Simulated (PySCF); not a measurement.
# ZrCl4: fields and orbitals, part 3 of 3

Aim: take ZrCl4 and analyse its density (charges, bond critical points, surface potential), see where an electron leaves and enters and measure its response to a uniform field.

PySCF 2.14.0; Gaussian basis, gas phase. The steps go on from the part before.

## 5. Response to an electric field (wB97X/def2-tzvp)

Contents of input.py:

```python
import numpy as np
from pyscf import gto, scf, dft
from pyscf.scf import atom_ks, atom_hf
from scipy.linalg import block_diag

def solve(mol, dm0=None, hcore=None):
    mf = (dft.UKS if mol.spin else dft.RKS)(mol, xc='wb97x')
    mf.grids.level = 3
    mf = mf.density_fit(auxbasis='def2-universal-jkfit')
    mf.conv_tol, mf.max_cycle = 1e-8, 80
    if hcore is not None:
        mf.get_hcore = lambda *args: hcore
    mf.kernel(dm0)
    if not mf.converged:
        mf = mf.newton().run(mf.mo_coeff, mf.mo_occ, max_cycle=30)
    assert mf.converged, 'SCF not converged'
    return mf

mol = gto.M(atom='''
Cl    -1.27325     1.29961    -1.32538
Zr    -0.00076     0.00012    -0.00036
Cl     1.27407     1.29930     1.32618
Cl     1.32746    -1.29937    -1.27249
Cl    -1.32649    -1.29981     1.27254
''', basis='def2-tzvp', ecp={'Zr': 'def2-tzvp'}, charge=0, spin=0, verbose=4)
field = np.array([0.004, 0.0, 0.0])  # atomic units
mol.set_common_orig(mol.atom_charges() @ mol.atom_coords() / mol.atom_charges().sum())
mf = solve(mol)
out = dict(dm0=mf.make_rdm1(), d0=mf.dip_moment(unit='AU'), e0=mf.e_tot)
for name, sign in (('p', 1), ('m', -1)):
    h = mf.get_hcore() + sign * np.einsum('x,xij->ij', field, mol.intor('int1e_r'))
    mi = solve(mol, mf.make_rdm1(), h)
    out.update({'dm' + name: mi.make_rdm1(), 'd' + name: mi.dip_moment(unit='AU'), 'e' + name: mi.e_tot})
# spherically averaged free atoms, for the promolecule
atom_ks.AtomSphAverageRKS.init_guess_by_vsap = lambda self, mol=None: self.init_guess_by_minao(mol)  # core potentials
atm = atom_ks.get_atm_nrks(mol, xc='wb97x')
pro = block_diag(*[(atm[a[0]][2] * atm[a[0]][3]) @ atm[a[0]][2].T for a in mol._atom])
np.savez('result.npz', pro=pro, **out)
```

Run with:

```console
$ OMP_NUM_THREADS=1 python input.py
```

The program printed:

```text
[ENV] PYSCF_TMPDIR <dir>
[ENV] PYSCF_MAX_MEMORY 2200
[INPUT] verbose = 4
[INPUT] num. atoms = 5
[INPUT] num. electrons = 80
[INPUT] charge = 0
[INPUT] spin (= nelec alpha-beta = 2S) = 0
[INPUT] symmetry False subgroup None
[INPUT] Mole.unit = angstrom
[INPUT] Symbol           X                Y                Z      unit          X                Y                Z       unit  Magmom
[INPUT]  1 Cl    -1.273250000000   1.299610000000  -1.325380000000 AA   -2.406093788102   2.455906968746  -2.504605210976 Bohr   0.0
[INPUT]  2 Zr    -0.000760000000   0.000120000000  -0.000360000000 AA   -0.001436191855   0.000226767135  -0.000680301405 Bohr   0.0
[INPUT]  3 Cl     1.274070000000   1.299300000000   1.326180000000 AA    2.407643363525   2.455321153647   2.506116991876 Bohr   0.0
[INPUT]  4 Cl     1.327460000000  -1.299370000000  -1.272490000000 AA    2.508535841315  -2.455453434476  -2.404657596248 Bohr   0.0
[INPUT]  5 Cl    -1.326490000000  -1.299810000000   1.272540000000 AA   -2.506702806974  -2.456284913971   2.404752082554 Bohr   0.0

nuclear repulsion = 441.378160093316
number of shells = 66
number of NR pGTOs = 312
number of NR cGTOs = 188
basis = def2-tzvp
ecp = {'Zr': 'def2-tzvp'}

******** <class 'pyscf.df.df_jk.DFRKS'> ********
method = DFRKS
initial guess = minao
damping factor = 0
level_shift factor = 0
DIIS = <class 'pyscf.scf.diis.CDIIS'>
diis_start_cycle = 1
diis_space = 8
diis_damp = 0
SCF conv_tol = 1e-08
SCF conv_tol_grad = None
SCF max_cycles = 80
direct_scf = False
XC library pyscf.dft.libxc version 7.0.0
    S. Lehtola, C. Steigemann, M. J.T. Oliveira, and M. A.L. Marques.,  SoftwareX 7, 1–5 (2018)
XC functionals = wb97x
    J.-D. Chai and M. Head-Gordon.,  J. Chem. Phys. 128, 084106 (2008)
radial grids:
    Treutler-Ahlrichs [JCP 102, 346 (1995); DOI:10.1063/1.469408] (M4) radial grids

becke partition: Becke, JCP 88, 2547 (1988); DOI:10.1063/1.454033
pruning grids: <function nwchem_prune at 0x71285c58b600>
grids dens level: 3
symmetrized grids: False
atomic radii adjust function: <function treutler_atomic_radii_adjust at 0x71285c58bba0>
small_rho_cutoff = 0
Set gradient conv threshold to 0.0001
Initial guess from minao.
tot grids = 97912
******** <class 'pyscf.df.df.DF'> ********
auxbasis = def2-universal-jkfit
******** <class 'pyscf.df.df.DF'> ********
auxbasis = auxmol.basis = def2-universal-jkfit
init E= -1882.96925037765
  HOMO = -0.601126786871466  LUMO = -0.361228314677821  gap/eV = 6.52797
cycle= 1 E= -1888.08119368685  delta_E= -5.11  |g|= 0.745  |ddm|= 4.45
  HOMO = -0.403923118517555  LUMO = 0.0758171763748432  gap/eV = 13.05440
cycle= 2 E= -1888.09860450986  delta_E= -0.0174  |g|= 0.664  |ddm|= 1.28
  HOMO = -0.435876909562917  LUMO = -0.00767573768683153  gap/eV = 11.65195
cycle= 3 E= -1888.21450761455  delta_E= -0.116  |g|= 0.105  |ddm|= 0.588
  HOMO = -0.447971227793801  LUMO = -0.00730743802244812  gap/eV = 11.99107
cycle= 4 E= -1888.21689102171  delta_E= -0.00238  |g|= 0.0241  |ddm|= 0.102
  HOMO = -0.445871777707324  LUMO = -0.00550353845691854  gap/eV = 11.98303
cycle= 5 E= -1888.21698054733  delta_E= -8.95e-05  |g|= 0.00398  |ddm|= 0.0198
  HOMO = -0.446102729161863  LUMO = -0.00555423600841935  gap/eV = 11.98794
cycle= 6 E= -1888.21698853724  delta_E= -7.99e-06  |g|= 0.000956  |ddm|= 0.00683
  HOMO = -0.446090774274474  LUMO = -0.00567182146556075  gap/eV = 11.98441
cycle= 7 E= -1888.21698930656  delta_E= -7.69e-07  |g|= 0.000275  |ddm|= 0.00234
  HOMO = -0.446124541799902  LUMO = -0.00565654823424168  gap/eV = 11.98574
cycle= 8 E= -1888.21698936605  delta_E= -5.95e-08  |g|= 6.84e-05  |ddm|= 0.000512
  HOMO = -0.446119441891825  LUMO = -0.00564515107521882  gap/eV = 11.98592
cycle= 9 E= -1888.21698937157  delta_E= -5.52e-09  |g|= 1.27e-05  |ddm|= 0.000184
  HOMO = -0.446120826136565  LUMO = -0.00564593627537482  gap/eV = 11.98593
Extra cycle  E= -1888.21698937168  delta_E= -1.09e-10  |g|= 7.15e-06  |ddm|= 2.59e-05
converged SCF energy = -1888.21698937168
Dipole moment(X, Y, Z, A.U.): -0.00560,  0.00101, -0.00265

******** <class 'pyscf.df.df_jk.DFRKS'> ********
method = DFRKS
initial guess = minao
damping factor = 0
level_shift factor = 0
DIIS = <class 'pyscf.scf.diis.CDIIS'>
diis_start_cycle = 1
diis_space = 8
diis_damp = 0
SCF conv_tol = 1e-08
SCF conv_tol_grad = None
SCF max_cycles = 80
direct_scf = False
XC library pyscf.dft.libxc version 7.0.0
    S. Lehtola, C. Steigemann, M. J.T. Oliveira, and M. A.L. Marques.,  SoftwareX 7, 1–5 (2018)
XC functionals = wb97x
    J.-D. Chai and M. Head-Gordon.,  J. Chem. Phys. 128, 084106 (2008)
radial grids:
    Treutler-Ahlrichs [JCP 102, 346 (1995); DOI:10.1063/1.469408] (M4) radial grids

becke partition: Becke, JCP 88, 2547 (1988); DOI:10.1063/1.454033
pruning grids: <function nwchem_prune at 0x71285c58b600>
grids dens level: 3
symmetrized grids: False
atomic radii adjust function: <function treutler_atomic_radii_adjust at 0x71285c58bba0>
small_rho_cutoff = 0
Overwritten attributes  get_hcore  of <class 'pyscf.df.df_jk.DFRKS'>
Set gradient conv threshold to 0.0001
tot grids = 97912
******** <class 'pyscf.df.df.DF'> ********
auxbasis = def2-universal-jkfit
******** <class 'pyscf.df.df.DF'> ********
auxbasis = auxmol.basis = def2-universal-jkfit
init E= -1888.21696697242
  HOMO = -0.439706899288089  LUMO = -0.00595201138407563  gap/eV = 11.80307
cycle= 1 E= -1888.21749940918  delta_E= -0.000532  |g|= 0.0226  |ddm|= 0.0736
  HOMO = -0.44423471844306  LUMO = -0.00555943691012495  gap/eV = 11.93696
cycle= 2 E= -1888.21757372136  delta_E= -7.43e-05  |g|= 0.0165  |ddm|= 0.0311
  HOMO = -0.442823000507381  LUMO = -0.00579241895373647  gap/eV = 11.89221
cycle= 3 E= -1888.2176316546  delta_E= -5.79e-05  |g|= 0.00156  |ddm|= 0.012
  HOMO = -0.442929582760022  LUMO = -0.00566821893388513  gap/eV = 11.89849
cycle= 4 E= -1888.21763242441  delta_E= -7.7e-07  |g|= 0.000585  |ddm|= 0.00245
  HOMO = -0.442959323983491  LUMO = -0.00577509498919586  gap/eV = 11.89639
cycle= 5 E= -1888.21763256441  delta_E= -1.4e-07  |g|= 0.000343  |ddm|= 0.00153
  HOMO = -0.442961319807744  LUMO = -0.00571743111620152  gap/eV = 11.89801
cycle= 6 E= -1888.21763259618  delta_E= -3.18e-08  |g|= 5.25e-05  |ddm|= 0.000345
  HOMO = -0.442964180091387  LUMO = -0.00572345848283489  gap/eV = 11.89793
cycle= 7 E= -1888.21763259758  delta_E= -1.4e-09  |g|= 1.42e-05  |ddm|= 8.38e-05
  HOMO = -0.442963902980884  LUMO = -0.00572257752238441  gap/eV = 11.89794
Extra cycle  E= -1888.21763259772  delta_E= -1.4e-10  |g|= 8.04e-06  |ddm|= 2.46e-05
converged SCF energy = -1888.21763259772
Dipole moment(X, Y, Z, A.U.):  0.32722,  0.00095, -0.00264

******** <class 'pyscf.df.df_jk.DFRKS'> ********
method = DFRKS
initial guess = minao
damping factor = 0
level_shift factor = 0
DIIS = <class 'pyscf.scf.diis.CDIIS'>
diis_start_cycle = 1
diis_space = 8
diis_damp = 0
SCF conv_tol = 1e-08
SCF conv_tol_grad = None
SCF max_cycles = 80
direct_scf = False
XC library pyscf.dft.libxc version 7.0.0
    S. Lehtola, C. Steigemann, M. J.T. Oliveira, and M. A.L. Marques.,  SoftwareX 7, 1–5 (2018)
XC functionals = wb97x
    J.-D. Chai and M. Head-Gordon.,  J. Chem. Phys. 128, 084106 (2008)
radial grids:
    Treutler-Ahlrichs [JCP 102, 346 (1995); DOI:10.1063/1.469408] (M4) radial grids

becke partition: Becke, JCP 88, 2547 (1988); DOI:10.1063/1.454033
pruning grids: <function nwchem_prune at 0x71285c58b600>
grids dens level: 3
symmetrized grids: False
atomic radii adjust function: <function treutler_atomic_radii_adjust at 0x71285c58bba0>
small_rho_cutoff = 0
Set gradient conv threshold to 0.0001
tot grids = 97912
******** <class 'pyscf.df.df.DF'> ********
auxbasis = def2-universal-jkfit
******** <class 'pyscf.df.df.DF'> ********
auxbasis = auxmol.basis = def2-universal-jkfit
init E= -1888.21701177094
  HOMO = -0.439942862044097  LUMO = -0.00595495356378795  gap/eV = 11.80941
cycle= 1 E= -1888.21754418498  delta_E= -0.000532  |g|= 0.0226  |ddm|= 0.0736
  HOMO = -0.444422623201102  LUMO = -0.00557179036445523  gap/eV = 11.94174
cycle= 2 E= -1888.21761848672  delta_E= -7.43e-05  |g|= 0.0165  |ddm|= 0.0311
  HOMO = -0.443031565302409  LUMO = -0.00579840172424086  gap/eV = 11.89772
cycle= 3 E= -1888.21767635234  delta_E= -5.79e-05  |g|= 0.00156  |ddm|= 0.012
  HOMO = -0.443137111049326  LUMO = -0.00567732340751001  gap/eV = 11.90389
cycle= 4 E= -1888.21767712152  delta_E= -7.69e-07  |g|= 0.000579  |ddm|= 0.00245
  HOMO = -0.443166447516335  LUMO = -0.00578167756826169  gap/eV = 11.90185
cycle= 5 E= -1888.2176772608  delta_E= -1.39e-07  |g|= 0.000337  |ddm|= 0.00153
  HOMO = -0.443168415561962  LUMO = -0.00572481149089456  gap/eV = 11.90345
cycle= 6 E= -1888.21767729143  delta_E= -3.06e-08  |g|= 5.3e-05  |ddm|= 0.000339
  HOMO = -0.443171239559739  LUMO = -0.00573100097686821  gap/eV = 11.90336
cycle= 7 E= -1888.21767729284  delta_E= -1.41e-09  |g|= 1.42e-05  |ddm|= 8.38e-05
  HOMO = -0.443170971506808  LUMO = -0.00573008273841364  gap/eV = 11.90337
Extra cycle  E= -1888.21767729298  delta_E= -1.38e-10  |g|= 8.09e-06  |ddm|= 2.46e-05
converged SCF energy = -1888.21767729298
Dipole moment(X, Y, Z, A.U.): -0.33839,  0.00097, -0.00265
Spherically averaged atomic KS for {'Cl', 'Zr'}

******** <class 'pyscf.scf.atom_ks.AtomSphAverageRKS'> ********
method = AtomSphAverageRKS
initial guess = vsap
damping factor = 0
level_shift factor = 0
diis_start_cycle = 1
diis_space = 12
SCF conv_tol = 1e-09
SCF conv_tol_grad = None
SCF max_cycles = 50
direct_scf = True
direct_scf_tol = 1e-13
XC library pyscf.dft.libxc version 7.0.0
    S. Lehtola, C. Steigemann, M. J.T. Oliveira, and M. A.L. Marques.,  SoftwareX 7, 1–5 (2018)
XC functionals = wb97x
    J.-D. Chai and M. Head-Gordon.,  J. Chem. Phys. 128, 084106 (2008)
radial grids:
    Treutler-Ahlrichs [JCP 102, 346 (1995); DOI:10.1063/1.469408] (M4) radial grids

becke partition: Becke, JCP 88, 2547 (1988); DOI:10.1063/1.454033
pruning grids: <function nwchem_prune at 0x71285c58b600>
grids dens level: 3
symmetrized grids: False
atomic radii adjust function: <function treutler_atomic_radii_adjust at 0x71285c58bba0>
User specified grid scheme (100, 434)
small_rho_cutoff = 0
Set gradient conv threshold to 3.16228e-05
tot grids = 23744
init E= -18.6115368412213
cycle= 1 E= -18.6339998526935  delta_E= -0.0225  |g|=    0  |ddm|= 0.145
cycle= 2 E= -18.634086705832  delta_E= -8.69e-05  |g|=    0  |ddm|= 0.016
cycle= 3 E= -18.6340901467242  delta_E= -3.44e-06  |g|=    0  |ddm|= 0.00214
cycle= 4 E= -18.6340903614621  delta_E= -2.15e-07  |g|=    0  |ddm|= 0.000625
cycle= 5 E= -18.6340903885443  delta_E= -2.71e-08  |g|=    0  |ddm|= 0.00042
cycle= 6 E= -18.6340903937078  delta_E= -5.16e-09  |g|=    0  |ddm|= 0.000202
cycle= 7 E= -18.6340903950377  delta_E= -1.33e-09  |g|=    0  |ddm|= 5.4e-05
cycle= 8 E= -18.6340903950957  delta_E= -5.8e-11  |g|=    0  |ddm|= 9.26e-06
Extra cycle  E= -18.6340903951038  delta_E= -8.13e-12  |g|=    0  |ddm|= 8.75e-06
Atomic HF for atom  Cl  converged. SCF energy = -18.6340903951038

******** <class 'pyscf.scf.atom_ks.AtomSphAverageRKS'> ********
method = AtomSphAverageRKS
initial guess = vsap
damping factor = 0
level_shift factor = 0
diis_start_cycle = 1
diis_space = 12
SCF conv_tol = 1e-09
SCF conv_tol_grad = None
SCF max_cycles = 50
direct_scf = True
direct_scf_tol = 1e-13
XC library pyscf.dft.libxc version 7.0.0
    S. Lehtola, C. Steigemann, M. J.T. Oliveira, and M. A.L. Marques.,  SoftwareX 7, 1–5 (2018)
XC functionals = wb97x
    J.-D. Chai and M. Head-Gordon.,  J. Chem. Phys. 128, 084106 (2008)
radial grids:
    Treutler-Ahlrichs [JCP 102, 346 (1995); DOI:10.1063/1.469408] (M4) radial grids

becke partition: Becke, JCP 88, 2547 (1988); DOI:10.1063/1.454033
pruning grids: <function nwchem_prune at 0x71285c58b600>
grids dens level: 3
symmetrized grids: False
atomic radii adjust function: <function treutler_atomic_radii_adjust at 0x71285c58bba0>
User specified grid scheme (100, 434)
small_rho_cutoff = 0
Set gradient conv threshold to 3.16228e-05
tot grids = 23792
init E= 400.080007301023
cycle= 1 E= 394.832806760795  delta_E= -5.25  |g|=    0  |ddm|=  3.2
cycle= 2 E= 394.795655341408  delta_E= -0.0372  |g|=    0  |ddm|=  1.8
cycle= 3 E= 394.732934619496  delta_E= -0.0627  |g|=    0  |ddm|= 0.759
cycle= 4 E= 394.731961227881  delta_E= -0.000973  |g|=    0  |ddm|= 0.305
cycle= 5 E= 394.730978168613  delta_E= -0.000983  |g|=    0  |ddm|= 0.102
cycle= 6 E= 394.730944373208  delta_E= -3.38e-05  |g|=    0  |ddm|= 0.0584
cycle= 7 E= 394.730915119064  delta_E= -2.93e-05  |g|=    0  |ddm|= 0.0182
cycle= 8 E= 394.730913613644  delta_E= -1.51e-06  |g|=    0  |ddm|= 0.0124
cycle= 9 E= 394.730912357998  delta_E= -1.26e-06  |g|=    0  |ddm|= 0.00381
cycle= 10 E= 394.730912287229  delta_E= -7.08e-08  |g|=    0  |ddm|= 0.00268
cycle= 11 E= 394.730912228101  delta_E= -5.91e-08  |g|=    0  |ddm|= 0.000826
cycle= 12 E= 394.730912224803  delta_E= -3.3e-09  |g|=    0  |ddm|= 0.000578
cycle= 13 E= 394.730912221858  delta_E= -2.94e-09  |g|=    0  |ddm|= 0.000121
cycle= 14 E= 394.730912221792  delta_E= -6.66e-11  |g|=    0  |ddm|= 2.64e-05
Extra cycle  E= 394.730912221757  delta_E= -3.51e-11  |g|=    0  |ddm|= 5.7e-05
Atomic HF for atom  Zr  converged. SCF energy = 394.730912221757
```

It took 39 s on 1 thread of AMD EPYC 7R43 (Zen 3), shared host; peak memory 1.1 GiB.

## 6. Post-processing

Change of the density in a field of 0.21 V/Å.

The induced dipole is 0.85 D (along the field); α along this axis, from the fields in both directions, is 83 bohr³ (12.3 Å³).

Electrons gather most on Cl1 and Cl5 alike (Hirshfeld charge changes by −0.015 e) and leave Cl3 and Cl4 alike most (+0.015 e); 0.068 electrons are displaced in all.

## 7. Results

The summary covers parts 1 to 3.

```
                                        quantity             value
                 dipole moment (wB97X/def2-tzvp)            0.02 D
                    HOMO, LUMO (wB97X/def2-tzvp)  -12.14, -0.15 eV
polarisability along the field (wB97X/def2-tzvp)        83.2 bohr³
```

**Reading.** At wB97X/def2-tzvp: The highest Hirshfeld charge is on Zr2 (+0.61 e), the lowest on Cl1, Cl3, Cl4 and Cl5 (−0.15 e). All values hold at the given geometry, in the gas phase.
